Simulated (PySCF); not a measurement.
# Iron: the same states on changed settings

One table from this session's results is given with a row withheld; the runs are named, their logs left out.

Method: unrestricted determinants in a Gaussian basis, no spin-orbit coupling in the energies. Code: PySCF 2.14.0.

## What is computed

| Item | Value |
| --- | --- |
| Element | iron (Z = 26) |
| Basis | cc-pVDZ |
| Hamiltonian | the non-relativistic Hamiltonian (point nucleus) |
| State 1 | Fe⁺: [Ar] 3d6 4s1, high-spin 6D determinant |
| State 2 | Fe²⁺: [Ar] 3d6, high-spin 5D determinant |
| Methods | UHF, B3LYP, M06-2X, MP2 |
| Core shells frozen in the correlated runs | valence: [Ar] (for Fe⁺) |

Outer shells as boxes (Hund's rule):

Fe+ [Ar] 3d6 4s1
```
[Ar] core
3d [↑↓][↑ ][↑ ][↑ ][↑ ]
4s [↑ ]
```

Fe2+ [Ar] 3d6
```
[Ar] core
3d [↑↓][↑ ][↑ ][↑ ][↑ ]
```

The sound run (cc-pVDZ, no relativity, point nucleus, symmetry-adapted start, fine grid, valence correlation) gave:

```
species         method  energy (hartree)
    Fe⁺            UHF       -1262.21728
    Fe⁺          B3LYP       -1263.42712
    Fe⁺         M06-2X       -1263.35344
    Fe⁺  MP2 (valence)       -1262.33298
   Fe²⁺            UHF       -1261.66064
   Fe²⁺          B3LYP       -1262.82263
   Fe²⁺         M06-2X       -1262.77098
   Fe²⁺  MP2 (valence)       -1261.75809
```

The runs were made by one driver on top of PySCF. The scripts below sum up each run's settings (the driver also hands on starting orbitals that pick excited configurations, and frozen orbitals as a list rather than a count), and the logs come from the driver's own runs.

The first run:

It was started by

```console
OMP_NUM_THREADS=1 python atomrun2.py TASK.json OUT
```

The input, input.py:

```python
from pyscf import gto, scf, dft, mp, cc
import basis_set_exchange as bse
mol = gto.M(atom="Fe 0 0 0", charge=1, spin=5, symmetry="D2h",
            basis=gto.basis.parse(bse.get_basis("cc-pVDZ", elements=["Fe"], fmt="nwchem", header=False)))
mf = scf.UHF(mol)
mf.irrep_nelec = {'Ag': (6, 3), 'B1g': (1, 1), 'B2g': (1, 0), 'B3g': (1, 0), 'B1u': (2, 2), 'B2u': (2, 2), 'B3u': (2, 2)}
mf.init_guess = "minao"
mf.max_cycle = 50
mf.kernel()
```

Among the steps run: Changed run, Fe⁺; Changed run, Fe²⁺.

One table of the session follows, with a row left open; its other results are not shown here.

Ionisation energy of Fe⁺:

| method | sound run (eV) |
| --- | --- |
| UHF | 15.147 |
| B3LYP | ? |
| M06-2X | 15.850 |
| MP2 | 15.643 |
| SCS-MP2 | 15.430 |

**Question.** Estimate the row for B3LYP.

**Answer.** sound run (eV): 16.449. In the column «sound run (eV)» it is the highest.

Cost: 16 of the runs behind this (PySCF) needed 0.02 to 2.1 s of wall time each (median 0.51 s), on one thread of Intel Xeon 6975P-C. The hosts were shared with other jobs, which can slow a run. Work shared with other runs, such as the integrals, isn't counted.
